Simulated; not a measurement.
# Sn2PdAu: a trial structure relaxed, part 2 of 2

Where does Sn2PdAu go from the start given, structure listed in a database for this formula (P-3m1, No. 164)?

DFT PBEsol, scalar-relativistic, plane waves, PAW.

## (4) Changing settings: ecutwfc 450 eV, mp_grid.grid [8, 8, 5], hubbard.sites [{species: Au, l: d, u_eff: 2.0}], hubbard.double_counting amf

The input, input.yaml:

```yaml
crystal:
  lattice:
    - [4.158799466, 0.0, 0.0]
    - [-2.079399733, 3.6016259868, 0.0]
    - [0.0, 0.0, 5.5841194942]
  atoms:
    - { symbol: Sn, position: [0.3333333333, 0.6666666667, 0.2345370778] }
    - { symbol: Sn, position: [0.6666666667, 0.3333333333, 0.7654629222] }
    - { symbol: Pd, position: [0.0, 0.0, 0.0] }
    - { symbol: Au, position: [0.0, 0.0, 0.5] }
basis:
  ecutwfc: "450 eV"
kpoints:
  mp_grid: { grid: [8, 8, 5] }
hamiltonian:
  xc: pbesol
  hubbard: { sites: [{ species: Au, l: d, u_eff: 2.0 }], double_counting: amf }
scf:
  occupations: { method: gaussian, width: 0.1 }
output:
  forces: true
  eigenvalues: true
  stress: true
```

Run with:

```bash
dft run input.yaml --threads 1 --pin off --max-ram 2560MiB --backend cpu --events-out ev --progress --plain --runs-dir out
```

The log of the run, cut to the lines that bear on the results:

```text
Warning: RAYON_NUM_THREADS=1 ignored (pool sized by the plan → 1); use --threads N
Sn: projections on atomic orbitals take those of the free atom [Kr] 4d10 5s2 5p2, of charge +0.00 (hamiltonian.pseudopotentials.projection_atoms); the dataset's partial waves leave at most 5.0e-6 of an orbital's norm unspanned inside its sphere
[...]
  atom   1  Sn     0.00000000    -0.00000000    -0.01976805
  atom   2  Sn     0.00000000     0.00000000     0.01976805
  atom   3  Pd     0.00000000     0.00000000     0.00000000
  atom   4  Au     0.00000000     0.00000000     0.00000000
[...]
--- Stress (GPa, compression-positive) ---
       -0.195009      -0.000000       0.000000
        0.000000      -0.195009       0.000000
        0.000000       0.000000       0.075397
  P = ⅓ Tr σ = -0.1049 GPa (-1.049 kbar)
--- Band table (eV; the first three rows and the last of 40) ---
[...]
Occupation matrices written to <dir>
```

Wall time 15 s (1 thread of Arm Neoverse V1, shared host); peak memory 0.51 GiB.

```tsv
run	ending	energy change	pressure (GPa)	gap (eV)	force (eV/Å)	cycles	time
step 3	converged	0	0.0	0.00	0.00	-	2.8 min
variant	converged	-0.6 meV/atom (U changed: no physical gain or loss)	-0.1	0.00	0.02	10	15 s
```

Changing the cutoff, k-point mesh and Hubbard U moves the energy by -0.6 meV/atom. The U term adds an energy of its own, so the shift says nothing about which run is better.

## (5) Results

This closing draws on all 2 parts. Changes of volume or cell count from the first structure of part 1.

Formation energies count from the elements, computed with the same settings in runs not shown here.

| quantity | value |
| --- | --- |
| cell | a = 4.159 Å, b = 4.159 Å, c = 5.584 Å, α = 90.00°, β = 90.00°, γ = 120.00° |
| space group | P-3m1 (No. 164) |
| volume | 20.91 Å³/atom |
| gap on the mesh | none (metal) |
| formation energy from the elements | -0.380 eV/atom |

The space group stayed P-3m1, and from the first guess the volume went from 21.38 to 20.91 Å³/atom. With -0.38 eV/atom it lies under the elements, which doesn't yet make it stable against other compounds of them. The runs treat Au without spin-orbit coupling.
